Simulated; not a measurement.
# NaBe4H8: from a guess to a relaxed structure, part 3 of 3

Aim: relax a trial structure of NaBe4H8 and see where it ends.

DFT PBE, scalar-relativistic, plane waves, PAW. Earlier steps stand in the parts before.

**4. Final relaxation**

The end of the coarse run is made exact in the group found at a tolerance of 0.06 Å and reduced to its primitive cell.

Input file input.yaml:

```yaml
crystal:
  lattice:
    - [3.2093234521, -5.0040216215, 0.0]
    - [3.2093234521, 5.0040216215, 0.0]
    - [-1.7049981939, 0.0, 3.6542745888]
  atoms:
    - { symbol: Na, position: [0.3837720662, 0.6162279338, 0.0] }
    - { symbol: Be, position: [0.7993354639, 0.4218697657, 0.8324809466] }
    - { symbol: Be, position: [0.0761356795, 0.9238643205, 0.0] }
    - { symbol: Be, position: [0.5781302343, 0.2006645361, 0.1675190534] }
    - { symbol: Be, position: [0.9124240731, 0.0875759269, 0.5] }
    - { symbol: H, position: [0.0227070376, 0.6849509782, 0.0872631011] }
    - { symbol: H, position: [0.6152823878, 0.3847176122, 0.5] }
    - { symbol: H, position: [0.6044165702, 0.3955834298, 0.0] }
    - { symbol: H, position: [0.977609845, 0.3107565637, 0.8087844423] }
    - { symbol: H, position: [0.3150490218, 0.9772929624, 0.9127368989] }
    - { symbol: H, position: [0.8730961212, 0.883216697, 0.6647949947] }
    - { symbol: H, position: [0.116783303, 0.1269038788, 0.3352050053] }
    - { symbol: H, position: [0.6892434363, 0.022390155, 0.1912155577] }
basis:
  ecutwfc: 420
kpoints:
  mp_grid: { grid: [8, 8, 10] }
hamiltonian:
  xc: pbe
scf:
  occupations: { method: gaussian, width: 0.1 }
output:
  forces: true
  stress: true
  eigenvalues: true
  write_density: true
  write_potential: true
  elf: true
  volumetric_format: npy
relax:
  adjacent_minimum: "off"
  f_tol: 0.01
  max_steps: 80
  cell: { stress_tol: 0.05 }
```

The run is started by

```bash
$ dft run input.yaml --threads 1 --pin off --max-ram 2560MiB --backend cpu --events-out ev --progress --plain --runs-dir out
```

Standard output:

```text
Warning: RAYON_NUM_THREADS=1 ignored (pool sized by the plan → 1); use --threads N
Engine: dft, aarch64-unknown-linux-gnu
Pseudopotentials: kind: paw
Pseudopotential: Na, paw, valence charge 9, recommended cutoff 420 eV (normal), Na.paw
Pseudopotential: Be, paw, valence charge 2, recommended cutoff 420 eV (normal), Be.paw
Pseudopotential: H, paw, valence charge 1, recommended cutoff 420 eV (normal), H.paw
Functional definition: PBE
  parameter kappa = 0.804
  parameter beta = 0.06672455060314922
  exchange = pbe_x(kappa = kappa, mu = beta*pi^2/3)
  correlation = pbe_c(beta = beta)
Crystal: 13 atoms, lattice volume = 117.372 Å³
Basis set: ecut = 420 eV, 2271 PW (Γ), exchange–correlation on 80×80×54 points (8 copies of the dense FFT grid, shifted against one another)
Bands: 26, of which v1, the nominal top of the filled ones, is band 13 counted from 1 (12 counted from 0)
Symmetry: 2 space group operations
Space group: C2 (ITA 5), of the structure as read, at distance tolerance 4.9e-5 Å
k-points: 186 of 640 (time reversal used)
Non-local potential: Na, projectors of the file, l = 0: 3, l = 1: 2, l = 2: 1
Non-local potential: Be, projectors of the file, l = 0: 2, l = 1: 2, l = 2: 1
Non-local potential: H, projectors of the file, l = 0: 2, l = 1: 1
PAW form: soft (Blöchl's): semilocal exchange-correlation on the pseudo side does not see the compensation charge
PAW one-centre angular grid: Na, 110 points (default); XC on 64 Gauss nodes
PAW one-centre angular grid: Be, 110 points (default); XC on 64 Gauss nodes
PAW one-centre angular grid: H, 110 points (default); XC on 64 Gauss nodes
Initial density: superposition of atomic densities (neutral atoms: chi_scale 0, normalization atom), corrected by the library's trained network
Initial wavefunctions: pseudopotential atomic-orbital guess
Functional: x = pbe(κ = 0.804, μ = 0.2195149727645171), c = pbe(β = 0.06672455060314922)
SCF iter   1: F=—  HF=-1984.104142 eV  |F-HF|=—  |Δ(HF+E_count)|=         —  Δρ=7.40e-3  dr2=1.11e-1  ethr=1.77e-3  ⟨swp⟩=6.1  Hψ=25500  notcnv=0  defer=363
preconditioner: auto → Kerker (q_TF=auto, 2.108 Å⁻¹)  [metal: Δε(μ)=0.003 eV  Ē_g=11.198 eV  σ=0.100 eV  W_gap=0.02  n_scr=12 (ndim 8)  ℏωp=14.1 eV  f_vac=0.026  D(μ)=0.88/eV (n_scr^D=0)]
SCF iter   2: F=—  HF=-1984.089504 eV  |F-HF|=—  |Δ(HF+E_count)|=   1.46e-2  Δρ=4.55e-3  dr2=5.13e-2  ethr=4.42e-4  ⟨swp⟩=1.0  Hψ=6324  notcnv=0  defer=443
SCF iter   3: F=—  HF=-1984.078816 eV  |F-HF|=—  |Δ(HF+E_count)|=   1.07e-2  Δρ=1.16e-3  dr2=4.13e-3  ethr=2.05e-4  ⟨swp⟩=2.8  Hψ=5529  notcnv=0  defer=443
SCF iter   4: F=—  HF=-1984.079026 eV  |F-HF|=—  |Δ(HF+E_count)|=   2.10e-4  Δρ=5.62e-4  dr2=7.33e-4  ethr=1.65e-5  ⟨swp⟩=2.6  Hψ=5912  notcnv=0  defer=443
SCF iter   5: F=—  HF=-1984.079173 eV  |F-HF|=—  |Δ(HF+E_count)|=   1.48e-4  Δρ=2.48e-4  dr2=1.37e-4  ethr=2.93e-6  ⟨swp⟩=2.2  Hψ=5731  notcnv=0  defer=443
SCF iter   6: F=—  HF=-1984.079244 eV  |F-HF|=—  |Δ(HF+E_count)|=   7.07e-5  Δρ=9.56e-5  dr2=3.01e-5  ethr=5.47e-7  ⟨swp⟩=2.3  Hψ=6068  notcnv=0  defer=443
SCF iter   7: F=—  HF=-1984.079357 eV  |F-HF|=—  |Δ(HF+E_count)|=   1.13e-4  Δρ=3.24e-5  dr2=2.38e-6  ethr=1.21e-7  ⟨swp⟩=2.4  Hψ=6642  notcnv=0  defer=1093
SCF iter   8: F=-1984.079360 eV  HF=-1984.079360 eV  |F-HF|=2.59e-8  |Δ(HF+E_count)|=   2.74e-6  Δρ=5.82e-6  dr2=6.75e-8  ethr=4.00e-10  ⟨swp⟩=11.8  Hψ=34108  notcnv=0
SCF 1 converged in 8 iterations: F = -1984.079360 eV  dr2 = 6.75e-8
relax step   1: F+E_penalty+E_count = -1984.07936002 eV  Δ(F+E_penalty+E_count) = +0.000e0 eV  max|allowed force component| = 2.202e-2 eV/Å  Δτ_max = 0.0000 Å  P = +0.128 GPa  Ω = 117.372 Å³  (8 SCF iters, dr2 threshold 1.00e-7 eV, accepted)
Crystal: 13 atoms, lattice volume = 117.847 Å³
Basis set: ecut = 420 eV, 2283 PW (Γ), exchange–correlation on 80×80×54 points (8 copies of the dense FFT grid, shifted against one another)
Initial density: handed on by an earlier stage of this run
Initial wavefunctions: those handed on with the density
iter 1 solved again at ethr=1.26e-6 eV; its pass at ethr=3.10e-3 eV (dr2=3.15e-4 eV) is discarded
SCF iter   1: F=—  HF=-1984.079374 eV  |F-HF|=—  |Δ(HF+E_count)|=         —  Δρ=5.67e-4  dr2=3.10e-4  ethr=1.26e-6  ⟨swp⟩=2.0  Hψ=22606  notcnv=0
preconditioner: auto → Kerker (q_TF=auto, 2.107 Å⁻¹)  [metal: Δε(μ)=0.064 eV  Ē_g=11.246 eV  σ=0.100 eV  W_gap=0.32  n_scr=12 (ndim 8)  ℏωp=14.1 eV  f_vac=0.011  D(μ)=0.86/eV (n_scr^D=0)]
SCF iter   2: F=—  HF=-1984.079336 eV  |F-HF|=—  |Δ(HF+E_count)|=   3.87e-5  Δρ=3.11e-4  dr2=1.10e-4  ethr=1.24e-6  ⟨swp⟩=1.0  Hψ=4836  notcnv=0
SCF iter   3: F=—  HF=-1984.079410 eV  |F-HF|=—  |Δ(HF+E_count)|=   7.39e-5  Δρ=4.33e-5  dr2=5.72e-6  ethr=4.38e-7  ⟨swp⟩=2.0  Hψ=6347  notcnv=0
SCF iter   4: F=—  HF=-1984.079411 eV  |F-HF|=—  |Δ(HF+E_count)|=   1.51e-6  Δρ=1.70e-5  dr2=7.51e-7  ethr=2.29e-8  ⟨swp⟩=2.5  Hψ=6301  notcnv=0
SCF iter   5: F=-1984.079411 eV  HF=-1984.079411 eV  |F-HF|=4.63e-8  |Δ(HF+E_count)|=   3.10e-7  Δρ=5.76e-6  dr2=1.09e-7  ethr=5.94e-10  ⟨swp⟩=9.3  Hψ=28297  notcnv=0
SCF 2 converged in 5 iterations: F = -1984.079411 eV  dr2 = 1.09e-7
relax step   2: F+E_penalty+E_count = -1984.07941138 eV  Δ(F+E_penalty+E_count) = -5.136e-5 eV  max|allowed force component| = 1.206e-2 eV/Å  Δτ_max = 0.0059 Å  P = +0.037 GPa  Ω = 117.847 Å³  energy of the carried Pulay correction = -4.465e-4 eV  (5 SCF iters, dr2 threshold 1.48e-7 eV, accepted)
Crystal: 13 atoms, lattice volume = 117.983 Å³
Basis set: ecut = 420 eV, 2287 PW (Γ), exchange–correlation on 80×80×54 points (8 copies of the dense FFT grid, shifted against one another)
iter 1 solved again at ethr=1.71e-7 eV; its pass at ethr=3.10e-3 eV (dr2=4.27e-5 eV) is discarded
SCF iter   1: F=—  HF=-1984.079256 eV  |F-HF|=—  |Δ(HF+E_count)|=         —  Δρ=2.12e-4  dr2=4.20e-5  ethr=1.71e-7  ⟨swp⟩=3.0  Hψ=21030  notcnv=0
preconditioner: auto → Kerker (q_TF=auto, 2.107 Å⁻¹)  [metal: Δε(μ)=0.063 eV  Ē_g=11.242 eV  σ=0.100 eV  W_gap=0.32  n_scr=12 (ndim 8)  ℏωp=14.1 eV  f_vac=0.011  D(μ)=0.86/eV (n_scr^D=0)]
SCF iter   2: F=—  HF=-1984.079347 eV  |F-HF|=—  |Δ(HF+E_count)|=   9.07e-5  Δρ=1.20e-4  dr2=1.62e-5  ethr=1.68e-7  ⟨swp⟩=1.0  Hψ=4836  notcnv=0
SCF iter   3: F=—  HF=-1984.079343 eV  |F-HF|=—  |Δ(HF+E_count)|=   3.93e-6  Δρ=1.45e-5  dr2=6.80e-7  ethr=6.50e-8  ⟨swp⟩=2.3  Hψ=6235  notcnv=0
SCF iter   4: F=—  HF=-1984.079342 eV  |F-HF|=—  |Δ(HF+E_count)|=   9.73e-7  Δρ=5.48e-6  dr2=8.33e-8  ethr=2.72e-9  ⟨swp⟩=2.5  Hψ=6432  notcnv=0
SCF iter   5: F=—  HF=-1984.079342 eV  |F-HF|=—  |Δ(HF+E_count)|=   8.03e-9  Δρ=2.15e-6  dr2=1.12e-8  ethr=3.33e-10  ⟨swp⟩=2.6  Hψ=6749  notcnv=0
SCF iter   6: F=-1984.079342 eV  HF=-1984.079342 eV  |F-HF|=6.97e-10  |Δ(HF+E_count)|=   7.76e-9  Δρ=1.14e-6  dr2=1.59e-9  ethr=3.63e-11  ⟨swp⟩=7.0  Hψ=17176  notcnv=0
SCF 3 converged in 6 iterations: F = -1984.079342 eV  dr2 = 1.59e-9
relax step   3: F+E_penalty+E_count = -1984.07934209 eV  Δ(F+E_penalty+E_count) = +6.929e-5 eV  max|allowed force component| = 7.010e-3 eV/Å  Δτ_max = 0.0025 Å  P = +0.002 GPa  Ω = 117.983 Å³  energy of the carried Pulay correction = -5.748e-4 eV  (6 SCF iters, dr2 threshold 9.08e-9 eV, accepted)
Basis set: ecut = 420 eV, 2287 PW (Γ), exchange–correlation on 80×80×60 points (8 copies of the dense FFT grid, shifted against one another)
Initial wavefunctions: pseudopotential atomic-orbital guess (no wavefunctions were taken with the density)
iter 1 solved again at ethr=1.61e-6 eV; its pass at ethr=3.10e-3 eV (dr2=4.01e-4 eV) is discarded
SCF iter   1: F=—  HF=-1984.079511 eV  |F-HF|=—  |Δ(HF+E_count)|=         —  Δρ=9.25e-5  dr2=2.58e-7  ethr=1.61e-6  ⟨swp⟩=2.1  Hψ=35432  notcnv=0
eigensolver tolerance schedule: the retry pair's looser diagonalisation over-reported the residual by 1556.83 of it (diagonalisation noise at 4.17 of the residual, at the tolerance the schedule requests for it); recorded, not acted on — ethr = c·dr2/N_el stays at c = 1.0e-1
SCF iter   2: F=—  HF=-1984.079830 eV  |F-HF|=—  |Δ(HF+E_count)|=   3.19e-4  Δρ=4.67e-5  dr2=6.00e-8  ethr=1.03e-9  ⟨swp⟩=2.5  Hψ=7272  notcnv=0
SCF iter   3: F=—  HF=-1984.079914 eV  |F-HF|=—  |Δ(HF+E_count)|=   8.43e-5  Δρ=3.24e-6  dr2=1.54e-9  ethr=2.40e-10  ⟨swp⟩=2.0  Hψ=6993  notcnv=0
SCF iter   4: F=—  HF=-1984.079915 eV  |F-HF|=—  |Δ(HF+E_count)|=   3.70e-7  Δρ=3.78e-7  dr2=5.47e-10  ethr=1.00e-12  ⟨swp⟩=7.5  Hψ=20282  notcnv=0
SCF iter   5: F=—  HF=-1984.079915 eV  |F-HF|=—  |Δ(HF+E_count)|=  2.49e-10  Δρ=2.35e-7  dr2=1.76e-10  ethr=2.19e-12  ⟨swp⟩=2.6  Hψ=7189  notcnv=0
SCF iter   6: F=-1984.079915 eV  HF=-1984.079915 eV  |F-HF|=4.02e-11  |Δ(HF+E_count)|=  6.50e-11  Δρ=1.53e-7  dr2=4.70e-11  ethr=1.00e-12  ⟨swp⟩=5.4  Hψ=15018  notcnv=0
SCF 4 converged in 6 iterations: F = -1984.079915 eV  dr2 = 4.70e-11
relax step   4: F+E_penalty+E_count = -1984.07991469 eV  Δ(F+E_penalty+E_count) = -5.726e-4 eV  max|allowed force component| = 7.023e-3 eV/Å  Δτ_max = 0.0000 Å  P = +0.006 GPa  Ω = 117.983 Å³  stress off target by 1.91e-2 GPa  SCF on the basis re-selected at this cell (its energy is not comparable with the rows above)  (6 SCF iters)
basis re-selected at this cell: Δ(F+E_penalty+E_count) = -5.726e-4 eV, ΔP = +0.004 GPa vs the last step (what re-selecting the basis moved, of the pressure what is left beyond the Pulay correction that the steps carried, after the strain that the cell walked since its last selection, with what the two solves' SCF thresholds leave and, on support functions, any second-order correction that the steps lacked; it is no measure of the basis error at this ecutwfc). The dense FFT grid was sized anew with the basis: this SCF ran on 40×40×30 points, the steps before it on 40×40×27, so part of this shift can come from that change (see relax.cell in the input reference). This SCF's stress stands 1.91e-2 GPa from its target on what of the cell is left free (relax.cell.stress_tol is 5.00e-2 GPa) and its largest allowed force component is 7.02e-3 eV/Å (relax.f_tol is 1.00e-2 eV/Å): within both
SCF converged after 6 iterations
Free energy (F): -1984.079915 eV
Harris-Foulkes:  -1984.079915 eV  (|F-HF|=4.02e-11)
Internal energy: -1984.075604 eV  (E = F + TS)
E sigma→0 (E₀):  -1984.077759 eV
Entropy (-TS):   -0.004311 eV (-0.332 meV/atom)
Fermi energy:    3.616796 eV
--- Per-component energies (eV) ---
  E_band       = -287.707191
  E_kinetic    = 311.926776
  E_local      = -1664.805337  (includes V_loc(G=0)·N_el)
  E_nonlocal   = 145.534829
  E_hartree    = 597.189323
  E_xc         = -188.371721
  E_vxc        = -223.926037  (∫ρ·V_xc dr)
  E_paw        = -505.633953  (= ΣΔE_a)
  E_vpaw       = -50.805509  (= ΣTr[D̂ρ^β])
  E_aug_tail   = -0.010503  (compensation charges beyond the density's cutoff)
  E_ewald      = -679.905017
  E_smearing   = -0.004311  (= −TS)
  E_closure    = 0.000000  (closes the sum)
  Σ components = -1984.079915   (vs F -1984.079915, Δ=0.00e0)
--- Forces (eV/Å), atoms counted from 1 ---
  atom   1  Na     0.00000000    -0.00091538    -0.00000000
  atom   2  Be    -0.00134679    -0.00101648     0.00011200
  atom   3  Be     0.00000000     0.00482075     0.00000000
  atom   4  Be     0.00134679    -0.00101648    -0.00011200
  atom   5  Be     0.00000000    -0.00162055    -0.00000000
  atom   6  H     -0.00031750    -0.00065399    -0.00114399
  atom   7  H      0.00000000     0.00144638    -0.00000000
  atom   8  H     -0.00000000     0.00702267     0.00000000
  atom   9  H      0.00383062    -0.00292023    -0.00090747
  atom  10  H      0.00031750    -0.00065399     0.00114399
  atom  11  H      0.00062078    -0.00078866     0.00130278
  atom  12  H     -0.00062078    -0.00078866    -0.00130278
  atom  13  H     -0.00383062    -0.00292023     0.00090747
  max |Σ_I F_I| component: 4.87e-6 eV/Å
--- Stress (GPa, compression-positive) ---
        0.005908       0.000000      -0.004599
        0.000000       0.019080      -0.000000
       -0.004588      -0.000000      -0.006462
  P = ⅓ Tr σ = 0.0062 GPa (0.062 kbar)
--- Band table (eV; the first three rows and the last of 186) ---
  k-point 0: bands = ["-50.5201", "-22.4648", "-22.4315", "-22.4280", "-7.4231", "-4.5296", "-3.8348", "-3.5248", "-2.8725", "-2.2878", "-1.7654", "-1.0614", "3.9264", "4.7291", "5.9329", "5.9787", "6.4597", "7.2919", "8.3677", "8.9347", "9.5392", "9.7318", "10.0201", "10.6151", "10.6465", "10.7992"]
  k-point 1: bands = ["-50.5200", "-22.4654", "-22.4315", "-22.4279", "-7.3445", "-4.4944", "-3.9934", "-3.3331", "-2.8678", "-2.2470", "-1.9157", "-1.2574", "3.8397", "4.5687", "5.6938", "6.4859", "6.6954", "7.1028", "8.1940", "9.0399", "9.1413", "9.8402", "10.1276", "10.4343", "10.8912", "11.0835"]
  k-point 2: bands = ["-50.5200", "-22.4671", "-22.4315", "-22.4277", "-7.1118", "-4.4000", "-4.2160", "-3.0543", "-2.9015", "-2.2350", "-2.1329", "-1.7247", "3.4133", "4.6820", "5.6048", "5.9850", "7.0791", "7.8781", "8.0191", "8.4500", "8.9764", "9.9064", "10.2265", "10.4380", "11.2019", "11.6444"]
  k-point 185: bands = ["-50.5199", "-22.4717", "-22.4313", "-22.4274", "-5.4033", "-5.2277", "-4.3296", "-4.1689", "-3.4931", "-2.5855", "-1.8165", "-1.2680", "3.8700", "4.3023", "4.7046", "5.5499", "6.9417", "7.2832", "8.5583", "8.6829", "8.8309", "9.5504", "10.4829", "10.8013", "11.1727", "11.3037"]
--- Relaxed structure (3 steps of the walk, 3 accepted, 1 SCFs on fresh bases) ---
  F+E_penalty+E_count = -1984.07991469 eV   max|allowed force component| = 7.023e-3 eV/Å   (the final SCF, on the basis selected at the relaxed cell)
  cell:  # Å, volume = 117.9833 Å³
    - [3.2174197127135677, -5.008829369962072, -0.003772140751062815]
    - [3.2174197127135677, 5.008829369962072, -0.0037721407510628133]
    - [-1.7135945688766048, 9.614540549882342e-19, 3.6625604609225726]
  atoms:
    - { symbol: Na, position: [0.3837866897080357, 0.616213310291964, 0.0] }
    - { symbol: Be, position: [0.7994858609624602, 0.4217615668825206, 0.8327955838384332] }
    - { symbol: Be, position: [0.0758754391420233, 0.9241245608579767, 2.168404344971009e-19] }
    - { symbol: Be, position: [0.5782384331174792, 0.20051413903753965, 0.16720441616156692] }
    - { symbol: Be, position: [0.9125880590443078, 0.08741194095569216, 0.5] }
    - { symbol: H, position: [0.022250940064449897, 0.6852889750405847, 0.0867446206146436] }
    - { symbol: H, position: [0.6159402651908015, 0.3840597348091986, 0.5] }
    - { symbol: H, position: [0.604614771319105, 0.39538522868089476, -4.336808689942018e-19] }
    - { symbol: H, position: [0.9774733567229601, 0.31068428057141634, 0.8074091939800219] }
    - { symbol: H, position: [0.3147110249594152, 0.9777490599355501, 0.9132553793853564] }
    - { symbol: H, position: [0.873623008941243, 0.8839183287008651, 0.6647019787457484] }
    - { symbol: H, position: [0.11608167129913509, 0.12637699105875722, 0.335298021254252] }
    - { symbol: H, position: [0.6893157194285835, 0.022526643277040063, 0.19259080601997827] }
```

It took 4.5 min on 1 thread of Arm Neoverse V1, shared host; peak memory 0.73 GiB.

Step by step:

```
step  energy from step 1 (eV/cell)  largest force component (eV/Å)  pressure (GPa)  volume (Å³)
   1                        0.0000                          0.0220            0.13       117.37
   2                       -0.0001                          0.0121            0.04       117.85
   3                        0.0000                          0.0070            0.00       117.98
   4                       -0.0006                          0.0070            0.01       117.98
```

Step 1 is the start. Step 4 repeats the geometry before it on a plane-wave basis chosen anew for that cell, so its energy need not be comparable with the rows above.

Lengths and angles in the start's conventional setting:

|  | before | after | change |
| --- | --- | --- | --- |
| a (Å) | 6.419 | 6.435 | +0.3 % |
| b (Å) | 10.008 | 10.018 | +0.1 % |
| c (Å) | 4.032 | 4.044 | +0.3 % |
| β (°) | 115.01 | 115.14 | +0.1 % |
| volume (Å³/atom) | 9.03 | 9.08 | +0.5 % |
| shortest distance (Å) | 1.427 | 1.427 | 0.0 % |
| space group (0.01 Å) | C2 | C2 | same |

The run keeps the 2 symmetry operations of the start, so it could not have lowered the symmetry.

The maps below are laid out on this run's own conventional cell (a, b, c = 6.435, 10.018, 4.044 Å).

Density in a lattice plane of the grid's cell (edges 6.43 and 10.02 Å, at 0.000 of the third edge), which holds Na and Be and H.

Ten even steps from ' ' (0.03 e/Å³) to '@' (18.38 e/Å³):
```
                                
                ..              
                                
                                
                                
                                
**::                          ::
@@--                          --
                                
                                
                                
..                              
                                
                                
                                
                                
              ::**::            
              --@@--            
                                
                                
```
Columns run along the first of these edges and rows up along the second, over one cell in 16 and 20 even steps from the bottom left corner. Atoms in the plane (fractional): Na at (1.00, 0.62), Na at (0.50, 0.12), Be at (0.00, 0.92), Be at (0.50, 0.42), H at (0.00, 0.40), H at (0.50, 0.90).

ELF in the same plane.

Ten even steps from ' ' (0.01) to '@' (1.00):
```
    ::--....++@@@@@@++....--::  
  ::%%@@##::**@@@@@@**::##@@%%::
::%%@@@@@@--==@@@@@@==--@@@@@@%%
::##@@@@@@::..**%%**..::@@@@@@##
  ..++++------==++==------++++..
::    ..++##**--::--**##++..    
==**..  %%@@**..  ..**@@%%  ..**
::++::  ----          ----  ::++
==--          ......          --
            ..::::::..          
@@@@++....--::      ::--....++@@
@@@@**::##@@%%::  ::%%@@##::**@@
@@@@==--@@@@@@%%::%%@@@@@@--==@@
%%**..::@@@@@@##::##@@@@@@::..**
++==------++++..  ..++++------==
::--**##++..    ::    ..++##**--
  ..**@@%%  ..**==**..  %%@@**..
      ----  ::++::++::  ----    
....          --==--          ..
::::..                      ..::
```
Columns run along the first of these edges and rows up along the second, over one cell in 16 and 20 even steps from the bottom left corner. Atoms in the plane (fractional): Na at (1.00, 0.62), Na at (0.50, 0.12), Be at (0.00, 0.92), Be at (0.50, 0.42), H at (0.00, 0.40), H at (0.50, 0.90).

Both are smooth fields of the valence electrons: close to the nuclei they are not physical.

The highest ELF values outside the cores: 1.00 at H.

**5. Outcome**

This closing draws on all 3 parts. Changes of volume or cell count from the first structure of part 1.

| quantity | value |
| --- | --- |
| symmetry at the end (tolerance 0.05 Å) | space group C2 (No. 5) |
| conventional cell | a = 6.435 Å, b = 10.018 Å, c = 4.044 Å, α = 90.00°, β = 115.14°, γ = 90.00° |
| volume | 9.08 Å³/atom |
| energy over the elements (uncorrected; H, N, O, F and Cl as molecules) | +0.03 eV/atom |
| gap on the mesh | none (metal) |

The space group C2 (No. 5) is kept, and the volume per atom grows by 15.9 % from the first guess. The formation energy of this structure is too near zero to say whether it is bound against the elements. No finished test with a distortion of lower symmetry is shown, so the end may be a saddle point.
